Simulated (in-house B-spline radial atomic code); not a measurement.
# Pa: highest level by several methods

Aim: see how far minus the highest orbital energy of Pa stands from its tabulated ionisation energy, method by method.

Program: in-house B-spline radial atomic code version 1. Level of theory: Dirac-Coulomb, several functionals; spherical all-electron atom at the radial basis limit. These are calculated values, not measurements, unless marked.

## (1) What is computed

```
element       : protactinium (Z = 91)
charge        : 0
electrons     : 91
configuration : [Rn] 5f2 6d1 7s2
nucleus       : Fermi, rms radius 5.700 fm
```

Outer shells as boxes (Hund's rule):

[Rn] 5f2 6d1 7s2
```
[Rn] core
5f [↑ ][↑ ][  ][  ][  ][  ][  ]
6d [↑ ][  ][  ][  ][  ]
7s [↑↓]
```

The boxes only draw the filling; these runs are spin-restricted and spherical.

## (2) PBE, a GGA

Settings of the run:

```ini
Z = 91
electrons = 91.0
configuration = [Rn] 5f2 6d1 7s2
hamiltonian = dirac
method = pbe,pbe
spin_polarised = False
nucleus = fermi
rms_radius = 5.699522479557397
mass_number = 231
atomic_mass = 231.0358825
speed_of_light = 137.035999084
```

From the run's result record (rounded, not every field):

```text
{
  "status": "converged",
  "scf [iteration, energy, orbital gradient]": [
    [1, -27282.3086353, 1.44],
    [2, -27284.5748375, 0.2],
    [3, -27286.2494138, 0.056],
    [4, -27286.3792793, 0.0199],
    [5, -27286.3876106, 0.00857],
    [6, -27286.3911657, 0.00257],
    [7, -27286.3914615, 0.00141],
    [8, -27286.3915718, 0.00029],
    [9, -27286.3915782, 2.45e-05],
    [10, -27286.3915782, 1.31e-06],
    [11, -27286.3915782, 9.36e-08]
  ],
  "energy [hartree]": {"total": -27286.3915782, "kinetic": 33180.1324602, "nuclear": -70201.0652961, "coulomb": 10203.4107637, "xc": -468.869506005},
  "breit [hartree]": {"gaunt": 40.42493, "retardation": -4.268082, "frequency_dependence": -0.9405916},
  "qed [hartree]": {"self_energy": 32.36859, "uehling": -7.943856, "wichmann_kroll": 0.417294},
  "recoil [hartree]": 0.03700714,
  "total_with_corrections [hartree]": -27226.2962876,
  "orbitals [hartree, bohr; first row names the columns]": [
    ["name", "occ", "eps", "<r>", "<r^2>", "<1/r>", "r_max", "density_at_nucleus", "small_component", "breit_shift", "self_energy", "hyperfine_A/g_I (MHz)"],
    ["1s1/2", 2.0, -4139.0346, 0.013882, 0.00027029, 120.1, 0.0082903, 2028400.0, 0.12404, 18.081, 12.318, 419780000.0],
    ["2s1/2", 2.0, -769.85701, 0.057504, 0.0039882, 30.303, 0.049384, 342060.0, 0.029179, 2.4911, 2.0333, 65509000.0],
    ["2p1/2", 2.0, -742.79692, 0.046605, 0.0027514, 30.281, 0.035323, 36713.0, 0.029349, 3.9438, 0.28025, 21856000.0],
    ["2p3/2", 4.0, -609.58212, 0.056695, 0.0039177, 22.501, 0.044126, "-", 0.024919, 2.4855, 0.26744, 1543200.0],
    ["3s1/2", 2.0, -193.57924, 0.14965, 0.025787, 11.042, 0.13928, 81194.0, 0.010002, 0.59563, 0.4837, 15362000.0],
    ["3p1/2", 2.0, -181.11893, 0.14061, 0.023174, 10.957, 0.12897, 9819.2, 0.0099649, 0.88994, 0.084925, 5244500.0],
    ["3p3/2", 4.0, -150.51765, 0.15879, 0.029314, 8.9026, 0.14647, "-", 0.0086645, 0.57179, 0.074751, 369540.0],
    ["3d3/2", 4.0, -130.43744, 0.13701, 0.02203, 8.8057, 0.11276, "-", 0.008556, 0.50307, -0.00055942, 195410.0],
    ["3d5/2", 6.0, -124.19083, 0.1424, 0.023667, 8.3862, 0.11743, "-", 0.0082278, 0.39422, 0.013441, 73321.0],
    ["4s1/2", 2.0, -48.938801, 0.32581, 0.11998, 4.7304, 0.31029, 22008.0, 0.0036097, 0.16646, 0.13037, 4151600.0],
    ["4p1/2", 2.0, -43.31272, 0.32425, 0.11979, 4.6229, 0.30624, 2653.7, 0.003512, 0.23561, 0.022118, 1383900.0],
    ["4p3/2", 4.0, -35.381001, 0.36049, 0.14763, 3.9164, 0.34036, "-", 0.0030115, 0.14643, 0.019176, 96082.0],
    ["4d3/2", 4.0, -26.324974, 0.35786, 0.14763, 3.7348, 0.32839, "-", 0.0028023, 0.11648, 0.00023356, 46608.0],
    ["4d5/2", 6.0, -24.861325, 0.36881, 0.15656, 3.5877, 0.33825, "-", 0.00268, 0.089771, 0.0034446, 17350.0],
    ["5s1/2", 2.0, -10.761876, 0.6831, 0.5217, 2.0874, 0.64768, 5537.1, 0.0011421, 0.043043, 0.032753, 1043700.0],
    ["5p1/2", 2.0, -8.5952781, 0.71175, 0.56891, 1.9763, 0.66727, 628.04, 0.0010498, 0.055785, 0.0051889, 325640.0],
    ["5p3/2", 4.0, -6.7506937, 0.79089, 0.70205, 1.7162, 0.73905, "-", 0.00088087, 0.033631, 0.0044192, 22214.0],
    ["4f5/2", 6.0, -12.972606, 0.35966, 0.15181, 3.3152, 0.28875, "-", 0.0023369, 0.058915, -0.00069346, 8565.8],
    ["4f7/2", 8.0, -12.595333, 0.36512, 0.15631, 3.2599, 0.29309, "-", 0.0022869, 0.046865, 0.00056061, 4541.7],
    ["5d3/2", 4.0, -3.5675895, 0.89139, 0.90282, 1.4913, 0.80257, "-", 0.00069141, 0.021326, 5.6986e-05, 8775.0],
    ["5d5/2", 6.0, -3.2954172, 0.91984, 0.96147, 1.4368, 0.82637, "-", 0.00065443, 0.016132, 0.00065139, 3234.3],
    ["6s1/2", 2.0, -1.6667577, 1.5135, 2.5589, 0.87818, 1.387, 1104.2, 0.00027521, 0.0086892, 0.0065291, 208080.0],
    ["6p1/2", 2.0, -1.0475209, 1.697, 3.2384, 0.77501, 1.5173, 106.28, 0.00021814, 0.0094072, 0.00087626, 55045.0],
    ["6p3/2", 4.0, -0.74816411, 1.9361, 4.225, 0.6663, 1.7107, "-", 0.00016818, 0.0052035, 0.00068658, 3454.7],
    ["5f5/2", 0.85714, -0.097637269, 1.5902, 3.2549, 0.86286, 1.1032, "-", 0.0002599, 0.0039551, -4.9908e-05, 621.75],
    ["5f7/2", 1.1429, -0.0720159, 1.6582, 3.5948, 0.83435, 1.1264, "-", 0.0002452, 0.0028921, 3.9401e-05, 316.7],
    ["6d3/2", 0.4, -0.097805223, 3.2186, 12.393, 0.40458, 2.4022, "-", 6.1057e-05, 0.0013782, 3.6524e-06, 575.09],
    ["6d5/2", 0.6, -0.080819573, 3.4367, 14.195, 0.37898, 2.5324, "-", 5.341e-05, 0.00095082, 3.9175e-05, 194.86],
    ["7s1/2", 2.0, -0.15303947, 4.1428, 19.397, 0.30301, 3.5665, 118.74, 3.4868e-05, 0.00093433, 0.00070206, 22375.0]
  ],
  "sum_r [bohr^k]": {"-1": 771.5725, "1": 58.64266, "2": 107.2674},
  "density_at_nucleus [bohr^-3]": 5060658.0
}
```

Wall time 1.6 s (1 thread, shared host).

## (3) PBEsol, a GGA

The settings differ from step 2 so:

```diff
@@ -4,3 +4,3 @@
 hamiltonian = dirac
-method = pbe,pbe
+method = pbesol
 spin_polarised = False
```

Result record:

```text
{
  "status": "converged",
  "iterations": 11,
  "energy [hartree]": {"total": -27279.6491437, "kinetic": 33168.021673, "nuclear": -70188.4488026, "coulomb": 10202.8460368, "xc": -462.068050849},
  "breit [hartree]": {"gaunt": 40.40962, "retardation": -4.267171, "frequency_dependence": -0.9400589},
  "qed [hartree]": {"self_energy": 32.34501, "uehling": -7.936883, "wichmann_kroll": 0.4169987},
  "recoil [hartree]": 0.03699474,
  "total_with_corrections [hartree]": -27219.5846331,
  "orbitals [hartree, bohr; first row names the columns]": [
    ["name", "occ", "eps", "<r>"],
    ["1s1/2", 2.0, -4137.7071, 0.013885],
    ["2s1/2", 2.0, -769.63159, 0.057518],
    ["2p1/2", 2.0, -742.64897, 0.046613],
    ["2p3/2", 4.0, -609.5032, 0.056701],
    ["3s1/2", 2.0, -193.51655, 0.14969],
    ["3p1/2", 2.0, -181.08069, 0.14064],
    ["3p3/2", 4.0, -150.49783, 0.15882],
    ["3d3/2", 4.0, -130.4286, 0.13703],
    ["3d5/2", 6.0, -124.18361, 0.14241],
    ["4s1/2", 2.0, -48.906713, 0.32591],
    ["4p1/2", 2.0, -43.292764, 0.3243],
    ["4p3/2", 4.0, -35.361846, 0.36063],
    ["4d3/2", 4.0, -26.31666, 0.35795],
    ["4d5/2", 6.0, -24.852986, 0.36891],
    ["5s1/2", 2.0, -10.760695, 0.68296],
    ["5p1/2", 2.0, -8.5962853, 0.71155],
    ["5p3/2", 4.0, -6.7467528, 0.79098],
    ["4f5/2", 6.0, -12.973352, 0.35969],
    ["4f7/2", 8.0, -12.596032, 0.36516],
    ["5d3/2", 4.0, -3.5665726, 0.89151],
    ["5d5/2", 6.0, -3.2938568, 0.92008],
    ["6s1/2", 2.0, -1.6687312, 1.5128],
    ["6p1/2", 2.0, -1.0492608, 1.6962],
    ["6p3/2", 4.0, -0.74854875, 1.9366],
    ["5f5/2", 0.85714, -0.098525372, 1.5901],
    ["5f7/2", 1.1429, -0.072881717, 1.6578],
    ["6d3/2", 0.4, -0.098668117, 3.2094],
    ["6d5/2", 0.6, -0.081592932, 3.4216],
    ["7s1/2", 2.0, -0.15418125, 4.1222]
  ],
  "sum_r [bohr^k]": {"-1": 771.4337, "1": 58.59155, "2": 106.6961}
}
```

Wall time 1.5 s (1 thread, shared host).

## (4) relativistic LDA

The settings differ from step 3 so:

```diff
@@ -4,3 +4,3 @@
 hamiltonian = dirac
-method = pbesol
+method = lda_x_rel,vwn
 spin_polarised = False
```

Result record:

```text
{
  "status": "converged",
  "iterations": 11,
  "energy [hartree]": {"total": -27207.9604176, "kinetic": 32927.1530772, "nuclear": -69931.5938169, "coulomb": 10186.0237376, "xc": -389.543415415},
  "qed [hartree]": {"self_energy": 32.00257, "uehling": -7.837382, "wichmann_kroll": 0.4123496},
  "recoil [hartree]": 0.03698297,
  "orbitals [hartree, bohr; first row names the columns]": [
    ["name", "occ", "eps", "<r>"],
    ["1s1/2", 2.0, -4106.8391, 0.013954],
    ["2s1/2", 2.0, -764.63517, 0.057776],
    ["2p1/2", 2.0, -738.07981, 0.046837],
    ["2p3/2", 4.0, -606.9375, 0.056866],
    ["3s1/2", 2.0, -192.41448, 0.15025],
    ["3p1/2", 2.0, -180.14617, 0.14113],
    ["3p3/2", 4.0, -149.98111, 0.1592],
    ["3d3/2", 4.0, -130.16603, 0.13726],
    ["3d5/2", 6.0, -123.96697, 0.14263],
    ["4s1/2", 2.0, -48.622361, 0.32698],
    ["4p1/2", 2.0, -43.073721, 0.32525],
    ["4p3/2", 4.0, -35.239246, 0.36149],
    ["4d3/2", 4.0, -26.280098, 0.35845],
    ["4d5/2", 6.0, -24.825503, 0.3694],
    ["5s1/2", 2.0, -10.713244, 0.68443],
    ["5p1/2", 2.0, -8.5667979, 0.7128],
    ["5p3/2", 4.0, -6.7298745, 0.79217],
    ["4f5/2", 6.0, -13.003532, 0.35977],
    ["4f7/2", 8.0, -12.626818, 0.36522],
    ["5d3/2", 4.0, -3.5703099, 0.89199],
    ["5d5/2", 6.0, -3.297961, 0.9206],
    ["6s1/2", 2.0, -1.6664474, 1.5153],
    ["6p1/2", 2.0, -1.0503393, 1.6987],
    ["6p3/2", 4.0, -0.75090829, 1.94],
    ["5f5/2", 0.85714, -0.1083396, 1.5802],
    ["5f7/2", 1.1429, -0.08242886, 1.6456],
    ["6d3/2", 0.4, -0.10364065, 3.2001],
    ["6d5/2", 0.6, -0.086466589, 3.4094],
    ["7s1/2", 2.0, -0.15785852, 4.1219]
  ],
  "sum_r [bohr^k]": {"-1": 768.609, "1": 58.61736, "2": 106.6337}
}
```

It took 1.4 s on 1 thread, shared host.

## (5) Results

| method | rung | total energy (hartree) | −ε highest (eV) | −ε less tabulated (eV) |
| --- | --- | --- | --- | --- |
| relativistic LDA | LDA | -27207.9604 | 2.243 (5f7/2) | -3.647 |
| PBE | GGA | -27286.3916 | 1.960 (5f7/2) | -3.930 |
| PBEsol | GGA | -27279.6491 | 1.983 (5f7/2) | -3.907 |

What this shows: Tables give 5.89 ± 0.12 eV (semi-empirical; NIST Atomic Spectra Database) for the ionisation energy. relativistic LDA misses by -3.647 eV, the least, and PBE by -3.930 eV (67 %), the most. Open shells are averaged spherically here, while tables refer to the lowest levels. Every semilocal functional puts the level too high: its potential dies off too fast far from the nucleus, because each electron partly repels itself. A difference of total energies usually does far better than −ε.

Cost against accuracy (CPU time on one thread of a shared host; * marks runs that also wrote radial tables):

| method | CPU time | miss (eV) |
| --- | --- | --- |
| relativistic LDA | 1.4 s | -3.647 |
| PBEsol | 1.5 s | -3.907 |
| PBE | 1.6 s | -3.930 |
